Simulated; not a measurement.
# Mo2C: which structure is lowest, part 3 of 4

Which of 2 starting structures gives the lowest energy for Mo2C? Each is relaxed alike.

DFT PBE, scalar-relativistic, plane waves, PAW. The steps go on from the part before.

## 8. Full relaxation (candidate B)

Input file input.yaml:

```yaml
crystal:
  lattice:
    - [-2.1487521188, 2.1487521188, 4.0459439376]
    - [2.1487521188, -2.1487521188, 4.0459439376]
    - [2.1487521188, 2.1487521188, -4.0459439376]
  atoms:
    - { symbol: Mo, position: [0.2547927499, 0.2547927499, 0.0] }
    - { symbol: Mo, position: [0.0047927499, 0.5047927499, 0.5] }
    - { symbol: Mo, position: [0.4952072501, 0.9952072501, 0.5] }
    - { symbol: Mo, position: [0.7452072501, 0.7452072501, 0.0] }
    - { symbol: C, position: [0.0, 0.0, 0.0] }
    - { symbol: C, position: [0.75, 0.25, 0.5] }
basis:
  ecutwfc: 420
kpoints:
  mp_grid: { grid: [12, 12, 12] }
hamiltonian:
  xc: pbe
scf:
  occupations: { method: gaussian, width: 0.1 }
output:
  forces: true
  stress: true
  eigenvalues: true
relax:
  adjacent_minimum: "off"
  f_tol: 0.01
  max_steps: 80
  cell: { stress_tol: 0.05 }
```

Started as:

```console
dft run input.yaml --threads 1 --pin off --max-ram 2560MiB --backend cpu --events-out ev --progress --plain --runs-dir out
```

Standard output:

```text
Warning: RAYON_NUM_THREADS=1 ignored (pool sized by the plan → 1); use --threads N
Engine: dft, aarch64-unknown-linux-gnu
Pseudopotentials: kind: paw
Pseudopotential: Mo, paw, valence charge 14, recommended cutoff 420 eV (normal), Mo.paw
Pseudopotential: C, paw, valence charge 4, recommended cutoff 420 eV (normal), C.paw
Functional definition: PBE
  parameter kappa = 0.804
  parameter beta = 0.06672455060314922
  exchange = pbe_x(kappa = kappa, mu = beta*pi^2/3)
  correlation = pbe_c(beta = beta)
Crystal: 6 atoms, lattice volume = 74.723 Å³
Basis set: ecut = 420 eV, 1469 PW (Γ), exchange–correlation on 72×72×72 points (8 copies of the dense FFT grid, shifted against one another)
Bands: 39, of which v1, the nominal top of the filled ones, is band 32 counted from 1 (31 counted from 0)
Symmetry: 16 space group operations
Space group: I41/amd (ITA 141), of the structure as read, at distance tolerance 4.2e-5 Å
k-points: 163 of 1728
Non-local potential: Mo, projectors of the file, l = 0: 3, l = 1: 2, l = 2: 2, l = 3: 1
Non-local potential: C, projectors of the file, l = 0: 2, l = 1: 2, l = 2: 1
PAW form: soft (Blöchl's): semilocal exchange-correlation on the pseudo side does not see the compensation charge
PAW one-centre angular grid: Mo, 590 points (default); XC on 64 Gauss nodes
PAW one-centre angular grid: C, 110 points (default); XC on 64 Gauss nodes
Initial density: superposition of atomic densities (neutral atoms: chi_scale 0, normalization atom), corrected by the library's trained network
Initial wavefunctions: pseudopotential atomic-orbital guess
Functional: x = pbe(κ = 0.804, μ = 0.2195149727645171), c = pbe(β = 0.06672455060314922)
SCF iter   1: F=—  HF=-20326.395817 eV  |F-HF|=—  |Δ(HF+E_count)|=         —  Δρ=5.38e-3  dr2=1.11e-2  ethr=1.77e-3  ⟨swp⟩=5.1  Hψ=23198  notcnv=0
preconditioner: auto → Kerker (q_TF=auto, 2.659 Å⁻¹)  [metal: Δε(μ)=0.007 eV  Ē_g=6.085 eV  σ=0.100 eV  W_gap=0.04  n_scr=22 (ndim 8)  ℏωp=24.3 eV  f_vac=0.000  D(μ)=2.87/eV (n_scr^D=22)]
SCF iter   2: F=—  HF=-20326.395638 eV  |F-HF|=—  |Δ(HF+E_count)|=   1.79e-4  Δρ=2.90e-3  dr2=3.41e-3  ethr=1.74e-5  ⟨swp⟩=1.2  Hψ=7765  notcnv=0
SCF iter   3: F=—  HF=-20326.395601 eV  |F-HF|=—  |Δ(HF+E_count)|=   3.71e-5  Δρ=3.65e-4  dr2=9.37e-5  ethr=5.32e-6  ⟨swp⟩=3.0  Hψ=11448  notcnv=0
SCF iter   4: F=—  HF=-20326.395586 eV  |F-HF|=—  |Δ(HF+E_count)|=   1.51e-5  Δρ=8.49e-5  dr2=4.45e-6  ethr=1.46e-7  ⟨swp⟩=2.0  Hψ=8260  notcnv=0
SCF iter   5: F=—  HF=-20326.395585 eV  |F-HF|=—  |Δ(HF+E_count)|=   6.33e-7  Δρ=2.02e-5  dr2=2.77e-7  ethr=6.96e-9  ⟨swp⟩=2.0  Hψ=8688  notcnv=0
SCF iter   6: F=-20326.395585 eV  HF=-20326.395585 eV  |F-HF|=5.64e-9  |Δ(HF+E_count)|=   9.39e-9  Δρ=3.88e-6  dr2=1.41e-8  ethr=1.56e-10  ⟨swp⟩=7.4  Hψ=22541  notcnv=0
SCF 1 converged in 6 iterations: F = -20326.395585 eV  dr2 = 1.41e-8
relax step   1: F+E_penalty+E_count = -20326.39558500 eV  Δ(F+E_penalty+E_count) = +0.000e0 eV  max|allowed force component| = 4.754e-2 eV/Å  Δτ_max = 0.0000 Å  P = -0.017 GPa  Ω = 74.723 Å³  (6 SCF iters, dr2 threshold 1.00e-7 eV, accepted)
Crystal: 6 atoms, lattice volume = 74.512 Å³
Initial density: handed on by an earlier stage of this run
Initial wavefunctions: those handed on with the density
iter 1 solved again at ethr=7.86e-7 eV; its pass at ethr=3.10e-3 eV (dr2=5.03e-4 eV) is discarded
SCF iter   1: F=—  HF=-20326.396329 eV  |F-HF|=—  |Δ(HF+E_count)|=         —  Δρ=1.15e-3  dr2=5.11e-4  ethr=7.86e-7  ⟨swp⟩=2.6  Hψ=29913  notcnv=0
preconditioner: auto → Kerker (q_TF=auto, 2.660 Å⁻¹)  [metal: Δε(μ)=0.010 eV  Ē_g=6.093 eV  σ=0.100 eV  W_gap=0.05  n_scr=22 (ndim 8)  ℏωp=24.3 eV  f_vac=0.000  D(μ)=2.81/eV (n_scr^D=22)]
SCF iter   2: F=—  HF=-20326.396275 eV  |F-HF|=—  |Δ(HF+E_count)|=   5.41e-5  Δρ=6.87e-4  dr2=1.88e-4  ethr=7.86e-7  ⟨swp⟩=1.0  Hψ=6357  notcnv=0
SCF iter   3: F=—  HF=-20326.396251 eV  |F-HF|=—  |Δ(HF+E_count)|=   2.41e-5  Δρ=6.89e-5  dr2=2.39e-6  ethr=2.94e-7  ⟨swp⟩=2.3  Hψ=10914  notcnv=0
SCF iter   4: F=—  HF=-20326.396245 eV  |F-HF|=—  |Δ(HF+E_count)|=   6.01e-6  Δρ=1.88e-5  dr2=1.79e-7  ethr=3.73e-9  ⟨swp⟩=2.5  Hψ=10498  notcnv=0
iter 5 did not close the SCF: its close was put off for the readings that it lacked (scf_convergence_deferred on its scf_iter line)
SCF iter   5: F=-20326.396245 eV  HF=-20326.396245 eV  |F-HF|=7.74e-9  |Δ(HF+E_count)|=   1.56e-8  Δρ=3.86e-6  dr2=1.43e-8  ethr=2.80e-10  ⟨swp⟩=2.0  Hψ=8198  notcnv=0
SCF iter   6: F=-20326.396245 eV  HF=-20326.396245 eV  |F-HF|=2.36e-10  |Δ(HF+E_count)|=   3.42e-9  Δρ=7.92e-7  dr2=5.59e-10  ethr=2.24e-11  ⟨swp⟩=2.1  Hψ=18443  notcnv=0
SCF 2 converged in 6 iterations: F = -20326.396245 eV  dr2 = 5.59e-10
relax step   2: F+E_penalty+E_count = -20326.39624527 eV  Δ(F+E_penalty+E_count) = -6.603e-4 eV  max|allowed force component| = 8.035e-3 eV/Å  Δτ_max = 0.0070 Å  P = +0.436 GPa  Ω = 74.512 Å³  energy of the carried Pulay correction = +2.367e-4 eV  (6 SCF iters, dr2 threshold 1.41e-7 eV, accepted)
Crystal: 6 atoms, lattice volume = 74.756 Å³
iter 1 solved again at ethr=1.34e-6 eV; its pass at ethr=3.10e-3 eV (dr2=8.56e-4 eV) is discarded
SCF iter   1: F=—  HF=-20326.395947 eV  |F-HF|=—  |Δ(HF+E_count)|=         —  Δρ=8.45e-4  dr2=7.39e-4  ethr=1.34e-6  ⟨swp⟩=2.6  Hψ=28638  notcnv=0
preconditioner: auto → Kerker (q_TF=auto, 2.659 Å⁻¹)  [metal: Δε(μ)=0.001 eV  Ē_g=6.068 eV  σ=0.100 eV  W_gap=0.01  n_scr=22 (ndim 8)  ℏωp=24.3 eV  f_vac=0.000  D(μ)=2.83/eV (n_scr^D=22)]
SCF iter   2: F=—  HF=-20326.395817 eV  |F-HF|=—  |Δ(HF+E_count)|=   1.30e-4  Δρ=3.55e-4  dr2=1.29e-4  ethr=1.15e-6  ⟨swp⟩=2.0  Hψ=8115  notcnv=0
SCF iter   3: F=—  HF=-20326.395786 eV  |F-HF|=—  |Δ(HF+E_count)|=   3.06e-5  Δρ=6.08e-5  dr2=2.06e-6  ethr=2.02e-7  ⟨swp⟩=2.0  Hψ=8703  notcnv=0
iter 4 did not close the SCF: its close was put off for the readings that it lacked (scf_convergence_deferred on its scf_iter line)
SCF iter   4: F=-20326.395786 eV  HF=-20326.395786 eV  |F-HF|=2.11e-8  |Δ(HF+E_count)|=   2.70e-7  Δρ=8.80e-6  dr2=4.65e-8  ethr=3.21e-9  ⟨swp⟩=2.0  Hψ=8566  notcnv=0
iter 5 did not close the SCF: its close was put off for the readings that it lacked (scf_convergence_deferred on its scf_iter line)
SCF iter   5: F=-20326.395786 eV  HF=-20326.395786 eV  |F-HF|=3.26e-9  |Δ(HF+E_count)|=   1.00e-8  Δρ=1.78e-6  dr2=4.40e-9  ethr=7.26e-11  ⟨swp⟩=2.0  Hψ=8964  notcnv=0
SCF iter   6: F=-20326.395786 eV  HF=-20326.395786 eV  |F-HF|=8.73e-11  |Δ(HF+E_count)|=  8.88e-10  Δρ=4.54e-7  dr2=1.68e-10  ethr=6.87e-12  ⟨swp⟩=1.1  Hψ=16068  notcnv=0
SCF 3 converged in 6 iterations: F = -20326.395786 eV  dr2 = 1.68e-10
relax step   3: F+E_penalty+E_count = -20326.39578597 eV  Δ(F+E_penalty+E_count) = +4.593e-4 eV  max|allowed force component| = 3.696e-2 eV/Å  Δτ_max = 0.0009 Å  P = -0.616 GPa  Ω = 74.756 Å³  energy of the carried Pulay correction = -3.708e-5 eV  (6 SCF iters, dr2 threshold 6.00e-7 eV, rejected (line search))
Crystal: 6 atoms, lattice volume = 74.603 Å³
iter 1 solved again at ethr=6.70e-7 eV; its pass at ethr=3.10e-3 eV (dr2=4.29e-4 eV) is discarded
SCF iter   1: F=—  HF=-20326.396395 eV  |F-HF|=—  |Δ(HF+E_count)|=         —  Δρ=6.03e-4  dr2=3.61e-4  ethr=6.70e-7  ⟨swp⟩=2.8  Hψ=29361  notcnv=0
preconditioner: auto → Kerker (q_TF=auto, 2.659 Å⁻¹)  [metal: Δε(μ)=0.006 eV  Ē_g=6.088 eV  σ=0.100 eV  W_gap=0.03  n_scr=22 (ndim 8)  ℏωp=24.3 eV  f_vac=0.000  D(μ)=2.83/eV (n_scr^D=22)]
SCF iter   2: F=—  HF=-20326.396334 eV  |F-HF|=—  |Δ(HF+E_count)|=   6.13e-5  Δρ=2.61e-4  dr2=6.57e-5  ethr=5.64e-7  ⟨swp⟩=2.0  Hψ=8094  notcnv=0
SCF iter   3: F=—  HF=-20326.396315 eV  |F-HF|=—  |Δ(HF+E_count)|=   1.85e-5  Δρ=4.66e-5  dr2=1.14e-6  ethr=1.03e-7  ⟨swp⟩=2.0  Hψ=8732  notcnv=0
SCF iter   4: F=—  HF=-20326.396313 eV  |F-HF|=—  |Δ(HF+E_count)|=   2.05e-6  Δρ=6.59e-6  dr2=2.86e-8  ethr=1.78e-9  ⟨swp⟩=2.0  Hψ=8493  notcnv=0
SCF iter   5: F=—  HF=-20326.396313 eV  |F-HF|=—  |Δ(HF+E_count)|=   5.42e-9  Δρ=1.37e-6  dr2=2.34e-9  ethr=4.46e-11  ⟨swp⟩=2.0  Hψ=8694  notcnv=0
SCF iter   6: F=—  HF=-20326.396313 eV  |F-HF|=—  |Δ(HF+E_count)|=  4.98e-10  Δρ=3.65e-7  dr2=1.08e-10  ethr=3.65e-12  ⟨swp⟩=2.0  Hψ=8955  notcnv=0
SCF iter   7: F=-20326.396313 eV  HF=-20326.396313 eV  |F-HF|=7.28e-12  |Δ(HF+E_count)|=  1.09e-11  Δρ=5.71e-8  dr2=2.31e-12  ethr=1.00e-12  ⟨swp⟩=4.0  Hψ=20127  notcnv=0
SCF 4 converged in 7 iterations: F = -20326.396313 eV  dr2 = 2.31e-12
relax step   4: F+E_penalty+E_count = -20326.39631342 eV  Δ(F+E_penalty+E_count) = -6.815e-5 eV  max|allowed force component| = 2.285e-3 eV/Å  Δτ_max = 0.0004 Å  P = +0.079 GPa  Ω = 74.603 Å³  energy of the carried Pulay correction = +1.340e-4 eV  (7 SCF iters, accepted)
Crystal: 6 atoms, lattice volume = 74.632 Å³
iter 1 solved again at ethr=9.73e-9 eV; its pass at ethr=3.10e-3 eV (dr2=6.23e-6 eV) is discarded
SCF iter   1: F=—  HF=-20326.396303 eV  |F-HF|=—  |Δ(HF+E_count)|=         —  Δρ=1.25e-4  dr2=6.67e-6  ethr=9.73e-9  ⟨swp⟩=3.2  Hψ=31399  notcnv=0
preconditioner: auto → Kerker (q_TF=auto, 2.659 Å⁻¹)  [metal: Δε(μ)=0.000 eV  Ē_g=6.084 eV  σ=0.100 eV  W_gap=0.00  n_scr=22 (ndim 8)  ℏωp=24.3 eV  f_vac=0.000  D(μ)=2.83/eV (n_scr^D=22)]
SCF iter   2: F=—  HF=-20326.396297 eV  |F-HF|=—  |Δ(HF+E_count)|=   5.76e-6  Δρ=7.37e-5  dr2=2.28e-6  ethr=9.73e-9  ⟨swp⟩=1.1  Hψ=6381  notcnv=0
SCF iter   3: F=—  HF=-20326.396297 eV  |F-HF|=—  |Δ(HF+E_count)|=   3.25e-7  Δρ=9.81e-6  dr2=5.48e-8  ethr=3.57e-9  ⟨swp⟩=2.2  Hψ=10790  notcnv=0
iter 4 did not close the SCF: its close was put off for the readings that it lacked (scf_convergence_deferred on its scf_iter line)
SCF iter   4: F=-20326.396297 eV  HF=-20326.396297 eV  |F-HF|=4.73e-10  |Δ(HF+E_count)|=   1.49e-9  Δρ=2.70e-6  dr2=2.47e-9  ethr=8.57e-11  ⟨swp⟩=2.3  Hψ=9504  notcnv=0
iter 5 did not close the SCF: its close was put off for the readings that it lacked (scf_convergence_deferred on its scf_iter line)
SCF iter   5: F=-20326.396297 eV  HF=-20326.396297 eV  |F-HF|=9.82e-11  |Δ(HF+E_count)|=  8.00e-10  Δρ=4.18e-7  dr2=1.71e-10  ethr=3.86e-12  ⟨swp⟩=2.0  Hψ=8209  notcnv=0
SCF iter   6: F=-20326.396297 eV  HF=-20326.396297 eV  |F-HF|=0.00e0  |Δ(HF+E_count)|=  2.18e-11  Δρ=7.64e-8  dr2=4.36e-12  ethr=1.00e-12  ⟨swp⟩=1.8  Hψ=13675  notcnv=0
SCF 5 converged in 6 iterations: F = -20326.396297 eV  dr2 = 4.36e-12
relax step   5: F+E_penalty+E_count = -20326.39629656 eV  Δ(F+E_penalty+E_count) = +1.686e-5 eV  max|allowed force component| = 3.097e-5 eV/Å  Δτ_max = 0.0007 Å  P = +0.001 GPa  Ω = 74.632 Å³  energy of the carried Pulay correction = +1.017e-4 eV  (6 SCF iters, dr2 threshold 4.33e-8 eV, accepted)
Initial wavefunctions: pseudopotential atomic-orbital guess (no wavefunctions were taken with the density)
iter 1 solved again at ethr=3.57e-8 eV; its pass at ethr=3.10e-3 eV (dr2=2.28e-5 eV) is discarded
SCF iter   1: F=—  HF=-20326.396217 eV  |F-HF|=—  |Δ(HF+E_count)|=         —  Δρ=7.44e-6  dr2=5.38e-9  ethr=3.57e-8  ⟨swp⟩=3.5  Hψ=40723  notcnv=0
preconditioner: auto → Kerker (q_TF=auto, 2.659 Å⁻¹)  [metal: Δε(μ)=0.001 eV  Ē_g=6.084 eV  σ=0.100 eV  W_gap=0.00  n_scr=22 (ndim 8)  ℏωp=24.3 eV  f_vac=0.000  D(μ)=2.83/eV (n_scr^D=22)]
SCF iter   2: F=—  HF=-20326.396212 eV  |F-HF|=—  |Δ(HF+E_count)|=   5.55e-6  Δρ=3.99e-6  dr2=1.64e-9  ethr=8.40e-12  ⟨swp⟩=2.9  Hψ=11976  notcnv=0
SCF iter   3: F=—  HF=-20326.396212 eV  |F-HF|=—  |Δ(HF+E_count)|=   2.63e-9  Δρ=5.17e-7  dr2=1.86e-10  ethr=2.56e-12  ⟨swp⟩=2.9  Hψ=11810  notcnv=0
iter 4 did not close the SCF: its close was put off for the readings that it lacked (scf_convergence_deferred on its scf_iter line)
SCF iter   4: F=-20326.396212 eV  HF=-20326.396212 eV  |F-HF|=2.18e-11  |Δ(HF+E_count)|=  1.82e-11  Δρ=2.23e-7  dr2=2.82e-11  ethr=1.00e-12  ⟨swp⟩=1.0  Hψ=6357  notcnv=0
iter 5 did not close the SCF: its close was put off for the readings that it lacked (scf_convergence_deferred on its scf_iter line)
SCF iter   5: F=-20326.396212 eV  HF=-20326.396212 eV  |F-HF|=3.64e-12  |Δ(HF+E_count)|=    0.00e0  Δρ=2.13e-8  dr2=2.46e-13  ethr=1.00e-12  ⟨swp⟩=1.0  Hψ=6357  notcnv=0
iter 6 did not close the SCF: its close was put off for the readings that it lacked (scf_convergence_deferred on its scf_iter line)
SCF iter   6: F=-20326.396212 eV  HF=-20326.396212 eV  |F-HF|=3.64e-12  |Δ(HF+E_count)|=    0.00e0  Δρ=6.17e-9  dr2=2.14e-14  ethr=1.00e-12  ⟨swp⟩=1.0  Hψ=6357  notcnv=0
iter 7 did not close the SCF: its close was put off for the readings that it lacked (scf_convergence_deferred on its scf_iter line)
SCF iter   7: F=-20326.396212 eV  HF=-20326.396212 eV  |F-HF|=0.00e0  |Δ(HF+E_count)|=    0.00e0  Δρ=5.93e-9  dr2=2.92e-14  ethr=1.00e-12  ⟨swp⟩=1.0  Hψ=6357  notcnv=0
SCF iter   8: F=-20326.396212 eV  HF=-20326.396212 eV  |F-HF|=3.64e-12  |Δ(HF+E_count)|=  3.64e-12  Δρ=8.25e-10  dr2=6.77e-16  ethr=1.00e-12  ⟨swp⟩=1.8  Hψ=13571  notcnv=0
SCF 6 converged in 8 iterations: F = -20326.396212 eV  dr2 = 6.77e-16
relax step   6: F+E_penalty+E_count = -20326.39621157 eV  Δ(F+E_penalty+E_count) = +8.499e-5 eV  max|allowed force component| = 1.643e-5 eV/Å  Δτ_max = 0.0000 Å  P = -0.000 GPa  Ω = 74.632 Å³  stress off target by 2.04e-3 GPa  SCF on the basis re-selected at this cell (its energy is not comparable with the rows above)  (8 SCF iters)
basis re-selected at this cell: Δ(F+E_penalty+E_count) = +8.499e-5 eV, ΔP = -0.001 GPa vs the last step (what re-selecting the basis moved, of the pressure what is left beyond the Pulay correction that the steps carried, after the strain that the cell walked since its last selection, with what the two solves' SCF thresholds leave and, on support functions, any second-order correction that the steps lacked; it is no measure of the basis error at this ecutwfc). This SCF's stress stands 2.04e-3 GPa from its target on what of the cell is left free (relax.cell.stress_tol is 5.00e-2 GPa) and its largest allowed force component is 1.64e-5 eV/Å (relax.f_tol is 1.00e-2 eV/Å): within both
SCF converged after 8 iterations
Free energy (F): -20326.396212 eV
Harris-Foulkes:  -20326.396212 eV  (|F-HF|=3.64e-12)
Internal energy: -20326.382058 eV  (E = F + TS)
E sigma→0 (E₀):  -20326.389135 eV
Entropy (-TS):   -0.014153 eV (-2.359 meV/atom)
Fermi energy:    19.671061 eV
--- Per-component energies (eV) ---
  E_band       = -221.137403
  E_kinetic    = 1943.590547
  E_local      = -3417.208835  (includes V_loc(G=0)·N_el)
  E_nonlocal   = 621.901626
  E_hartree    = 1127.417677
  E_xc         = -831.982306
  E_vxc        = -1037.854876  (∫ρ·V_xc dr)
  E_paw        = -13001.641226  (= ΣΔE_a)
  E_vpaw       = -586.401349  (= ΣTr[D̂ρ^β])
  E_aug_tail   = 0.000130  (compensation charges beyond the density's cutoff)
  E_ewald      = -6768.459672
  E_smearing   = -0.014153  (= −TS)
  E_closure    = 0.000000  (closes the sum)
  Σ components = -20326.396212   (vs F -20326.396212, Δ=0.00e0)
--- Forces (eV/Å), atoms counted from 1 ---
  atom   1  Mo     0.00000000    -0.00000000    -0.00001643
  atom   2  Mo     0.00000000    -0.00000000    -0.00001643
  atom   3  Mo     0.00000000    -0.00000000     0.00001643
  atom   4  Mo    -0.00000000    -0.00000000     0.00001643
  atom   5  C      0.00000000     0.00000000     0.00000000
  atom   6  C      0.00000000     0.00000000     0.00000000
  max |Σ_I F_I| component: 2.60e-17 eV/Å
--- Stress (GPa, compression-positive) ---
        0.000681       0.000000       0.000000
        0.000000       0.000681       0.000000
       -0.000000       0.000000      -0.002036
  P = ⅓ Tr σ = -0.0002 GPa (-0.002 kbar)
--- Band table (eV; the first three rows and the last of 163) ---
  k-point 0: bands = ["-41.6485", "-41.4872", "-41.4855", "-41.4557", "-16.1495", "-15.9116", "-15.9116", "-15.8698", "-15.8698", "-15.6967", "-15.6913", "-15.5159", "-15.5159", "-15.3374", "-15.1757", "-15.1757", "6.4417", "7.4207", "14.8316", "15.0366", "15.1177", "15.3226", "15.3226", "15.6721", "15.6721", "15.8657", "15.9462", "17.9863", "17.9863", "18.6742", "19.6716", "20.2995", "20.6769", "20.6769", "20.9402", "20.9402", "21.6957", "22.0821", "22.4285"]
  k-point 1: bands = ["-41.6431", "-41.4894", "-41.4877", "-41.4568", "-16.1342", "-15.9526", "-15.9234", "-15.8911", "-15.8468", "-15.6845", "-15.6545", "-15.5069", "-15.5024", "-15.3490", "-15.2030", "-15.1771", "6.5564", "7.5134", "14.6488", "14.8927", "14.9204", "15.1582", "15.5438", "15.5930", "15.6208", "16.0083", "16.0423", "17.9272", "18.0531", "18.6627", "19.2709", "20.0085", "20.1289", "20.6218", "21.3437", "21.3504", "21.4400", "22.1405", "22.4512"]
  k-point 2: bands = ["-41.6276", "-41.4953", "-41.4938", "-41.4604", "-16.0896", "-16.0380", "-16.0195", "-15.8360", "-15.7849", "-15.7035", "-15.5977", "-15.4694", "-15.4633", "-15.3832", "-15.2704", "-15.1810", "6.8858", "7.7774", "14.1752", "14.2086", "14.5683", "15.1947", "15.4018", "15.5069", "15.8789", "15.9563", "16.4737", "17.7926", "18.2526", "18.5337", "18.7519", "19.5670", "20.0349", "20.5032", "20.5612", "21.5973", "21.7793", "21.7806", "22.4629"]
  k-point 162: bands = ["-41.5533", "-41.5533", "-41.4859", "-41.4859", "-16.1261", "-16.1261", "-15.7708", "-15.7708", "-15.6912", "-15.6912", "-15.6731", "-15.6731", "-15.4002", "-15.4002", "-15.2483", "-15.2483", "7.0515", "7.0515", "14.7512", "14.7512", "15.1543", "15.1543", "15.5142", "15.5142", "16.0230", "16.0230", "16.5819", "16.5819", "17.6807", "17.6807", "20.2206", "20.2206", "20.5543", "20.5543", "21.0543", "21.0543", "21.7528", "21.7528", "22.4413"]
--- Relaxed structure (5 steps of the walk, 4 accepted, 1 SCFs on fresh bases) ---
  F+E_penalty+E_count = -20326.39621157 eV   max|allowed force component| = 1.643e-5 eV/Å   (the final SCF, on the basis selected at the relaxed cell)
  cell:  # Å, volume = 74.6320 Å³
    - [-2.1495397900817323, 2.1495397900817323, 4.038073807826778]
    - [2.1495397900817323, -2.1495397900817323, 4.038073807826778]
    - [2.1495397900817323, 2.1495397900817323, -4.038073807826778]
  atoms:
    - { symbol: Mo, position: [0.25552554019035656, 0.25552554019035656, 8.676949865643682e-35] }
    - { symbol: Mo, position: [0.0055255401903566105, 0.5055255401903566, 0.5] }
    - { symbol: Mo, position: [0.49447445980964344, 0.9944744598096433, 0.5] }
    - { symbol: Mo, position: [0.7444744598096434, 0.7444744598096434, 1.6548891039959725e-34] }
    - { symbol: C, position: [1.2282078135202551e-20, 1.2282078135202535e-20, -8.694592263858895e-36] }
    - { symbol: C, position: [0.75, 0.24999999999999994, 0.5] }
```

Run time: 3.6 min. Hardware: 1 thread of Arm Neoverse V1, shared host; peak memory 0.6 GiB.

Step by step:

```
step  E - E(step 1) (eV/cell)  largest force component (eV/Å)  pressure (GPa)  volume (Å³)
   1                   0.0000                          0.0475           -0.02        74.72
   2                  -0.0007                          0.0080            0.44        74.51
   3                  -0.0002                          0.0370           -0.62        74.76
   4                  -0.0007                          0.0023            0.08        74.60
   5                  -0.0007                          0.0000            0.00        74.63
   6                  -0.0006                          0.0000            0.00        74.63
```

Step 1 is the start. Step 6 repeats the geometry before it on a plane-wave basis chosen anew for that cell, so its energy need not be comparable with the rows above. Step 3 was tried and not accepted.

Lengths and angles in the start's conventional setting:

|  | before | after | change |
| --- | --- | --- | --- |
| a (Å) | 4.298 | 4.299 | 0.0 % |
| b (Å) | 4.298 | 4.299 | 0.0 % |
| c (Å) | 8.092 | 8.076 | -0.2 % |
| volume (Å³/atom) | 12.45 | 12.44 | -0.1 % |
| shortest distance (Å) | 2.062 | 2.064 | +0.1 % |
| space group (0.01 Å) | I4_1/amd | I4_1/amd | same |

The run keeps the 16 symmetry operations of the start, so it could not have lowered the symmetry.

[end of part 3 of 4]
